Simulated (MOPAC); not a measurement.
# PM6-DH2 run of C6H6O3 (SMILES Oc1ccc(O)c(O)c1), part 2 of 2

MOPAC 23.2.5. The steps go on from the part before.

**3. The doublet cation: a geometry optimisation at PM6-DH2**

The input, run.mop:

```
pm6-dh2 cycles=300 uhf disp gnorm=0.05 charge=1 aux(precision=9) threads=1
C6H6O3, PM6-DH2

O      1.820842 1     1.423687 1     1.766559 1
C      1.020904 1     0.752229 1     0.876184 1
C      1.445949 1     0.429480 1    -0.418667 1
C      0.569296 1    -0.260789 1    -1.268317 1
C     -0.695773 1    -0.598210 1    -0.805692 1
O     -1.647477 1    -1.304439 1    -1.525180 1
C     -1.114605 1    -0.258408 1     0.514517 1
O     -2.357813 1    -0.586747 1     0.969275 1
C     -0.255003 1     0.420851 1     1.370631 1
H      2.708538 1     1.634757 1     1.384262 1
H      2.435737 1     0.701624 1    -0.767812 1
H      0.884186 1    -0.526041 1    -2.275588 1
H     -1.455982 1    -1.278353 1    -2.491577 1
H     -2.874111 1    -1.062627 1     0.250072 1
H     -0.552419 1     0.689000 1     2.382894 1
```

Started as:

```console
$ mopac run.mop
```

run.out:

```text
MOPAC v23.2.5
PM6-DH2 CALCULATION RESULTS

 *  PM6-DH2    - CORRECT DISPERSION AND HYDROGEN BOND TERMS USING PM6-DH2
 *  UHF        - UNRESTRICTED HARTREE-FOCK CALCULATION
 *
 *
 *
 *                 CHARGE ON SYSTEM = +1
 *
 *
 *
 *  THREADS=1  - MULTI-THREADING NOT USED
 *  CYCLES=    - DO A MAXIMUM OF 300 STEPS
 *  GNORM      - EXIT WHEN GRADIENT NORM DROPS BELOW 0.050
 *  AUX        - OUTPUT AUXILIARY INFORMATION
 *  DISP       - PRINT DISPERSION AND HYDROGEN BOND ENERGIES
pm6-dh2 cycles=300 uhf disp gnorm=0.05 charge=1 aux(precision=9) threads=1
 C6H6O3, PM6-DH2

   ATOM   CHEMICAL          X               Y               Z
  NUMBER   SYMBOL      (ANGSTROMS)     (ANGSTROMS)     (ANGSTROMS)

     1       O          1.82084200  *   1.42368700  *   1.76655900  *
     2       C          1.02090400  *   0.75222900  *   0.87618400  *
     3       C          1.44594900  *   0.42948000  *  -0.41866700  *
     4       C          0.56929600  *  -0.26078900  *  -1.26831700  *
     5       C         -0.69577300  *  -0.59821000  *  -0.80569200  *
     6       O         -1.64747700  *  -1.30443900  *  -1.52518000  *
     7       C         -1.11460500  *  -0.25840800  *   0.51451700  *
     8       O         -2.35781300  *  -0.58674700  *   0.96927500  *
     9       C         -0.25500300  *   0.42085100  *   1.37063100  *
    10       H          2.70853800  *   1.63475700  *   1.38426200  *
    11       H          2.43573700  *   0.70162400  *  -0.76781200  *
    12       H          0.88418600  *  -0.52604100  *  -2.27558800  *
    13       H         -1.45598200  *  -1.27835300  *  -2.49157700  *
    14       H         -2.87411100  *  -1.06262700  *   0.25007200  *
    15       H         -0.55241900  *   0.68900000  *   2.38289400  *

          CARTESIAN COORDINATES

    NO.       ATOM           X           Y           Z

     1         O          1.8208      1.4237      1.7666
     2         C          1.0209      0.7522      0.8762
     3         C          1.4459      0.4295     -0.4187
     4         C          0.5693     -0.2608     -1.2683
     5         C         -0.6958     -0.5982     -0.8057
     6         O         -1.6475     -1.3044     -1.5252
     7         C         -1.1146     -0.2584      0.5145
     8         O         -2.3578     -0.5867      0.9693
     9         C         -0.2550      0.4209      1.3706
    10         H          2.7085      1.6348      1.3843
    11         H          2.4357      0.7016     -0.7678
    12         H          0.8842     -0.5260     -2.2756
    13         H         -1.4560     -1.2784     -2.4916
    14         H         -2.8741     -1.0626      0.2501
    15         H         -0.5524      0.6890      2.3829

           Empirical Formula: C6 H6 O3  =    15 atoms

      MOLECULAR POINT GROUP   :   C1

          UHF CALCULATION, NO. OF ALPHA ELECTRONS =   24
                           NO. OF BETA  ELECTRONS =   23

          Geometry optimization using EF

          DIAGONAL MATRIX USED AS START HESSIAN

 CYCLE:     1 TIME:   0.016 TIME LEFT:  2.00D  GRAD.:   172.553 HEAT:  82.32698
 CYCLE:     2 TIME:   0.016 TIME LEFT:  2.00D  GRAD.:    71.449 HEAT:  76.79374
 CYCLE:     3 TIME:   0.016 TIME LEFT:  2.00D  GRAD.:    52.186 HEAT:  75.88567
 CYCLE:     4 TIME:   0.016 TIME LEFT:  2.00D  GRAD.:    20.014 HEAT:  75.33535
 CYCLE:     5 TIME:   0.008 TIME LEFT:  2.00D  GRAD.:    13.903 HEAT:  75.19736
 CYCLE:     6 TIME:   0.008 TIME LEFT:  2.00D  GRAD.:    15.779 HEAT:  75.07277
 CYCLE:     7 TIME:   0.008 TIME LEFT:  2.00D  GRAD.:    24.410 HEAT:  75.00910
 CYCLE:     8 TIME:   0.008 TIME LEFT:  2.00D  GRAD.:    22.394 HEAT:  74.91589
 CYCLE:     9 TIME:   0.008 TIME LEFT:  2.00D  GRAD.:    17.133 HEAT:  74.80692
 CYCLE:    10 TIME:   0.016 TIME LEFT:  2.00D  GRAD.:    11.712 HEAT:  74.72754
 CYCLE:    11 TIME:   0.008 TIME LEFT:  2.00D  GRAD.:     7.891 HEAT:  74.68606
 CYCLE:    12 TIME:   0.008 TIME LEFT:  2.00D  GRAD.:    10.098 HEAT:  74.67251
 CYCLE:    13 TIME:   0.008 TIME LEFT:  2.00D  GRAD.:     5.248 HEAT:  74.62726
 CYCLE:    14 TIME:   0.008 TIME LEFT:  2.00D  GRAD.:     7.461 HEAT:  74.59451
 CYCLE:    15 TIME:   0.008 TIME LEFT:  2.00D  GRAD.:     9.488 HEAT:  74.57505
 CYCLE:    16 TIME:   0.008 TIME LEFT:  2.00D  GRAD.:     7.552 HEAT:  74.55974
 CYCLE:    17 TIME:   0.008 TIME LEFT:  2.00D  GRAD.:     6.359 HEAT:  74.54565
 CYCLE:    18 TIME:   0.008 TIME LEFT:  2.00D  GRAD.:     4.590 HEAT:  74.53125
 CYCLE:    19 TIME:   0.008 TIME LEFT:  2.00D  GRAD.:     3.104 HEAT:  74.52303
 CYCLE:    20 TIME:   0.008 TIME LEFT:  2.00D  GRAD.:     2.496 HEAT:  74.51504
 CYCLE:    21 TIME:   0.008 TIME LEFT:  2.00D  GRAD.:     2.014 HEAT:  74.50833
 CYCLE:    22 TIME:   0.008 TIME LEFT:  2.00D  GRAD.:     2.097 HEAT:  74.50486
 CYCLE:    23 TIME:   0.008 TIME LEFT:  2.00D  GRAD.:     1.534 HEAT:  74.50234
 CYCLE:    24 TIME:   0.000 TIME LEFT:  2.00D  GRAD.:     1.242 HEAT:  74.49912
 CYCLE:    25 TIME:   0.016 TIME LEFT:  2.00D  GRAD.:     1.015 HEAT:  74.49467
 CYCLE:    26 TIME:   0.008 TIME LEFT:  2.00D  GRAD.:     1.110 HEAT:  74.49345
 CYCLE:    27 TIME:   0.008 TIME LEFT:  2.00D  GRAD.:     1.191 HEAT:  74.49145
 CYCLE:    28 TIME:   0.000 TIME LEFT:  2.00D  GRAD.:     0.887 HEAT:  74.49004
 CYCLE:    29 TIME:   0.008 TIME LEFT:  2.00D  GRAD.:     0.771 HEAT:  74.48856
 CYCLE:    30 TIME:   0.008 TIME LEFT:  2.00D  GRAD.:     0.756 HEAT:  74.48722
 CYCLE:    31 TIME:   0.008 TIME LEFT:  2.00D  GRAD.:     0.732 HEAT:  74.48566
 CYCLE:    32 TIME:   0.008 TIME LEFT:  2.00D  GRAD.:     0.684 HEAT:  74.48456
 CYCLE:    33 TIME:   0.008 TIME LEFT:  2.00D  GRAD.:     0.691 HEAT:  74.48317
 CYCLE:    34 TIME:   0.008 TIME LEFT:  2.00D  GRAD.:     0.752 HEAT:  74.48153
 CYCLE:    35 TIME:   0.008 TIME LEFT:  2.00D  GRAD.:     0.693 HEAT:  74.47986
 CYCLE:    36 TIME:   0.008 TIME LEFT:  2.00D  GRAD.:     0.491 HEAT:  74.47883
 CYCLE:    37 TIME:   0.008 TIME LEFT:  2.00D  GRAD.:     0.316 HEAT:  74.47838
 CYCLE:    38 TIME:   0.008 TIME LEFT:  2.00D  GRAD.:     0.287 HEAT:  74.47813
 CYCLE:    39 TIME:   0.008 TIME LEFT:  2.00D  GRAD.:     0.294 HEAT:  74.47790
 CYCLE:    40 TIME:   0.000 TIME LEFT:  2.00D  GRAD.:     0.297 HEAT:  74.47765
 CYCLE:    41 TIME:   0.008 TIME LEFT:  2.00D  GRAD.:     0.277 HEAT:  74.47740
 CYCLE:    42 TIME:   0.008 TIME LEFT:  2.00D  GRAD.:     0.199 HEAT:  74.47724
 CYCLE:    43 TIME:   0.008 TIME LEFT:  2.00D  GRAD.:     0.125 HEAT:  74.47719
 CYCLE:    44 TIME:   0.008 TIME LEFT:  2.00D  GRAD.:     0.097 HEAT:  74.47718
 CYCLE:    45 TIME:   0.008 TIME LEFT:  2.00D  GRAD.:     0.091 HEAT:  74.47716
 CYCLE:    46 TIME:   0.008 TIME LEFT:  2.00D  GRAD.:     0.085 HEAT:  74.47714
 CYCLE:    47 TIME:   0.008 TIME LEFT:  2.00D  GRAD.:     0.078 HEAT:  74.47710
 CYCLE:    48 TIME:   0.000 TIME LEFT:  2.00D  GRAD.:     0.068 HEAT:  74.47709
 CYCLE:    49 TIME:   0.008 TIME LEFT:  2.00D  GRAD.:     0.068 HEAT:  74.47707
 CYCLE:    50 TIME:   0.008 TIME LEFT:  2.00D  GRAD.:     0.071 HEAT:  74.47707
 CYCLE:    51 TIME:   0.008 TIME LEFT:  2.00D  GRAD.:     0.067 HEAT:  74.47708
 CYCLE:    52 TIME:   0.008 TIME LEFT:  2.00D  GRAD.:     0.046 HEAT:  74.47708

     GRADIENT =  0.04598 IS LESS THAN CUTOFF =  0.05000

 -------------------------------------------------------------------------------
 pm6-dh2 cycles=300 uhf disp gnorm=0.05 charge=1 aux(precision=9) threads=1
 C6H6O3, PM6-DH2

     GEOMETRY OPTIMISED USING EIGENVECTOR FOLLOWING (EF).
     SCF FIELD WAS ACHIEVED

                              PM6-DH2 CALCULATION

          FINAL HEAT OF FORMATION =         74.47708 KCAL/MOL =     311.61211 KJ/MOL

          TOTAL ENERGY            =     -38800.35894 KCAL/MOL = ELECTRONIC ENERGY + CORE-CORE REPULSION
          ENERGY OF ATOMS         =      38876.39718 KCAL/MOL
                              SUM =         76.03824 KCAL/MOL
          DISPERSION ENERGY       =         -1.44990 KCAL/MOL
          H-BOND ENERGY           =         -0.11125 KCAL/MOL
                              SUM =         74.47708 KCAL/MOL = FINAL HEAT OF FORMATION

          TOTAL ENERGY            =      -1682.54281 EV
          ELECTRONIC ENERGY       =      -7069.25426 EV
          CORE-CORE REPULSION     =       5386.71145 EV
          COSMO AREA              =        149.75 SQUARE ANGSTROMS
          COSMO VOLUME            =        142.51 CUBIC ANGSTROMS

          GRADIENT NORM           =          0.04598          =       0.01187 PER ATOM
          IONIZATION POTENTIAL    =         14.206878 EV
          ALPHA SOMO LUMO (EV)    =        -14.207 -5.639
          BETA  SOMO LUMO (EV)    =        -14.700 -7.167
          NO. OF ALPHA ELECTRONS  =         24
          NO. OF BETA  ELECTRONS  =         23
          MOLECULAR WEIGHT        =        126.1116         POINT GROUP:  Cs

          MOLECULAR DIMENSIONS (Angstroms)

            Atom       Atom       Distance
            H    13    H    10     6.43196
            H    12    O     8     4.63027
            H    11    O     6     0.02694

          SCF CALCULATIONS        =         60

          WALL-CLOCK TIME         =      0.437 SECONDS
          COMPUTATION TIME        =      0.370 SECONDS

   ATOM   CHEMICAL          X               Y               Z
  NUMBER   SYMBOL      (ANGSTROMS)     (ANGSTROMS)     (ANGSTROMS)

     1       O          1.79808814  *   1.39750050  *   1.76049514  *
     2       C          1.01654526  *   0.75662854  *   0.90140590  *
     3       C          1.44610831  *   0.42420217  *  -0.45200542  *
     4       C          0.59410750  *  -0.24089031  *  -1.29039771  *
     5       C         -0.70871826  *  -0.60458818  *  -0.83428771  *
     6       O         -1.63795945  *  -1.25862173  *  -1.52761334  *
     7       C         -1.14010202  *  -0.26005083  *   0.53390713  *
     8       O         -2.34292835  *  -0.56803476  *   0.99506287  *
     9       C         -0.25972611  *   0.41430560  *   1.37256185  *
    10       H          2.71693219  *   1.63788887  *   1.40100689  *
    11       H          2.45134004  *   0.71271926  *  -0.78080308  *
    12       H          0.89691208  *  -0.50287096  *  -2.31340984  *
    13       H         -1.35520278  *  -1.47926957  *  -2.48115542  *
    14       H         -2.93085854  *  -1.05771970  *   0.31685461  *
    15       H         -0.56188550  *   0.67946965  *   2.40022426  *

                             CARTESIAN COORDINATES

   1    O        1.798088137     1.397500503     1.760495138
   2    C        1.016545259     0.756628537     0.901405903
   3    C        1.446108313     0.424202171    -0.452005422
   4    C        0.594107503    -0.240890312    -1.290397708
   5    C       -0.708718257    -0.604588180    -0.834287709
   6    O       -1.637959451    -1.258621733    -1.527613341
   7    C       -1.140102019    -0.260050829     0.533907127
   8    O       -2.342928346    -0.568034762     0.995062872
   9    C       -0.259726111     0.414305600     1.372561849
  10    H        2.716932191     1.637888873     1.401006892
  11    H        2.451340044     0.712719264    -0.780803084
  12    H        0.896912079    -0.502870958    -2.313409843
  13    H       -1.355202784    -1.479269569    -2.481155425
  14    H       -2.930858537    -1.057719700     0.316854610
  15    H       -0.561885499     0.679469649     2.400224259

           Empirical Formula: C6 H6 O3  =    15 atoms

      MOLECULAR POINT GROUP   :   Cs

          ALPHA EIGENVALUES
 -37.50293 -37.00318 -36.76536 -35.17191 -31.67190 -30.70452 -28.03748 -27.47407
 -24.72776 -24.06872 -23.43470 -21.39682 -21.16856 -20.67423 -20.33688 -19.85319
 -19.68139 -19.13813 -18.82156 -18.32941 -17.20215 -16.83110 -14.76940 -14.20688
  -5.63903  -5.00407  -3.56110  -3.25542  -3.25260  -2.81220  -2.42705  -1.94296
  -1.46415  -1.23277  -0.73145  -0.35672  -0.07213   0.18227   0.27759   0.57783
   0.76974   1.57039

           BETA EIGENVALUES
 -37.04029 -36.71854 -36.25306 -35.03172 -31.62852 -30.43105 -27.89371 -27.35095
 -24.63644 -23.92475 -23.25188 -21.28492 -20.63942 -20.44690 -20.18692 -19.62391
 -19.10400 -18.64873 -18.50443 -18.17104 -17.09195 -15.99328 -14.70043  -7.16675
  -4.64308  -4.51419  -3.25750  -3.10013  -2.92773  -2.70574  -2.24030  -1.84595
  -1.43319  -1.22765  -0.71452  -0.23818   0.04035   0.25067   0.33724   0.56052
   0.81497   1.55904

              NET ATOMIC CHARGES AND DIPOLE CONTRIBUTIONS

  ATOM NO.   TYPE          CHARGE      No. of ELECS.   s-Pop       p-Pop
    1          O          -0.310113        6.3101     1.80342     4.50669
    2          C           0.477252        3.5227     1.09936     2.42339
    3          C          -0.254198        4.2542     1.12955     3.12464
    4          C          -0.102975        4.1030     1.11192     2.99105
    5          C           0.072175        3.9278     1.11346     2.81437
    6          O          -0.317636        6.3176     1.80558     4.51206
    7          C           0.436777        3.5632     1.09430     2.46893
    8          O          -0.296814        6.2968     1.80623     4.49059
    9          C          -0.469063        4.4691     1.10164     3.36742
   10          H           0.356737        0.6433     0.64326
   11          H           0.209278        0.7907     0.79072
   12          H           0.200511        0.7995     0.79949
   13          H           0.370557        0.6294     0.62944
   14          H           0.366026        0.6340     0.63397
   15          H           0.261485        0.7385     0.73852
 DIPOLE           X         Y         Z       TOTAL
 POINT-CHG.     1.942    -0.267    -2.970     3.559
 HYBRID        -0.110    -0.309    -0.706     0.778
 SUM            1.832    -0.576    -3.676     4.147

          ATOMIC ORBITAL ELECTRON POPULATIONS

     Atom    s        px        py        pz
    1  O   1.80342   1.38010   1.63699   1.48960
    2  C   1.09936   0.85617   0.72891   0.83831
    3  C   1.12955   1.10267   1.03321   0.98876
    4  C   1.11192   0.94324   0.96819   1.07962
    5  C   1.11346   0.91623   0.96113   0.93701
    6  O   1.80558   1.47411   1.63843   1.39951
    7  C   1.09430   0.80712   0.79455   0.86726
    8  O   1.80623   1.30845   1.66521   1.51693
    9  C   1.10164   1.00538   1.20018   1.16187
   10  H   0.64326
   11  H   0.79072
   12  H   0.79949
   13  H   0.62944
   14  H   0.63397
   15  H   0.73852

                    (SZ)    =    0.500000
                    (S**2)  =    0.823624

          ATOMIC ORBITAL SPIN POPULATIONS

    Atom   Total    s     px     py     pz
         Atomic
    1  O  0.0851  0.003  0.014  0.058  0.010
    2  C  0.0679 -0.002  0.009  0.058  0.002
    3  C  0.3607  0.009  0.054  0.251  0.046
    4  C -0.2581 -0.010 -0.047 -0.166 -0.035
    5  C  0.4940  0.010  0.072  0.352  0.060
    6  O  0.2238  0.008  0.029  0.154  0.033
    7  C  0.0488 -0.003  0.005  0.047 -0.001
    8  O  0.0779  0.003  0.012  0.054  0.010
    9  C -0.0700 -0.002 -0.011 -0.047 -0.009
   10  H -0.0062 -0.006
   11  H -0.0119 -0.012
   12  H  0.0081  0.008
   13  H -0.0156 -0.016
   14  H -0.0058 -0.006
   15  H  0.0014  0.001

 *                    *
 * JOB ENDED NORMALLY *
 *                    *

 TOTAL JOB TIME:             0.45 SECONDS

 == MOPAC DONE ==
```

Run time: 0.46 s. Hardware: 1 thread of Arm Neoverse N1, shared host.

Steps, from the record of the run:

```tsv
step	energy from the first frame kept (eV)	largest force (eV/Å)
0	0.0000	3.5144
3	-0.3032	0.4138
6	-0.3173	0.5837
9	-0.3295	0.2435
12	-0.3339	0.1016
15	-0.3368	0.1724
18	-0.3384	0.0536
21	-0.3392	0.0438
24	-0.3396	0.0210
27	-0.3398	0.0178
30	-0.3400	0.0162
33	-0.3402	0.0152
36	-0.3403	0.0074
39	-0.3404	0.0056
42	-0.3404	0.0025
45	-0.3404	0.0017
48	-0.3404	0.0015
51	-0.3404	0.0007
```

After the run. Bond lengths: O1–C2 1.326 Å, C2–C3 1.458 Å, C3–C4 1.368 Å, C4–C5 1.427 Å, C5–O6 1.331 Å, C5–C7 1.475 Å, C7–O8 1.325 Å, C2–C9 1.403 Å, C7–C9 1.390 Å, O1–H10 1.016 Å, C3–H11 1.096 Å, C4–H12 1.099 Å, O6–H13 1.019 Å, O8–H14 1.022 Å, C9–H15 1.103 Å. Some angles: O1–C2–C3 122.5°, O1–C2–C9 115.9°, C3–C2–C9 121.6°, C2–C3–C4 119.7°, C3–C4–C5 119.8°, C4–C5–O6 126.6°, C4–C5–C7 120.2°, O6–C5–C7 113.2°, C5–C7–O8 122.3°, C5–C7–C9 119.2°.

**4. Summary of results**

The summary covers parts 1 to 2.

At PM6-DH2:

| quantity | value |
| --- | --- |
| run 1, PM6-DH2: total energy at the end | -62.12344 Eh |
| run 1, PM6-DH2: dipole moment | 3.52 D |
| run 1, PM6-DH2: HOMO energy | -8.75 eV |
| run 1, PM6-DH2: LUMO energy | -0.18 eV |
| run 1, PM6-DH2: HOMO–LUMO gap | 8.57 eV |
| run 1, PM6-DH2: dispersion energy | -6.00 kJ/mol |
| run 1, PM6-DH2: heat of formation | -108.5 kcal/mol |
| doublet cation: total energy at the end | -61.83231 Eh |
| doublet cation: HOMO energy (over α and β) | -14.21 eV |
| doublet cation: LUMO energy (over α and β) | -7.17 eV |
| doublet cation: dispersion energy | -6.07 kJ/mol |
| doublet cation: heat of formation | 74.5 kcal/mol |
| doublet cation: ⟨S²⟩ | 0.824 |
| adiabatic ionisation energy (to the doublet cation, no zero-point term) | 7.936 eV |

**Reading.** The adiabatic ionisation energy (to the doublet cation, no zero-point term) is 7.94 eV (183 kcal/mol). The optimisation (run 1, PM6-DH2) took 58 steps and changed the energy by -0.277 eV. The measured heat of formation at 298 K is -106.1 kcal/mol (CRC Handbook of Chemistry and Physics); the method is off by -2.4 kcal/mol. The optimisation (doublet cation) took 51 steps and changed the energy by -0.340 eV.
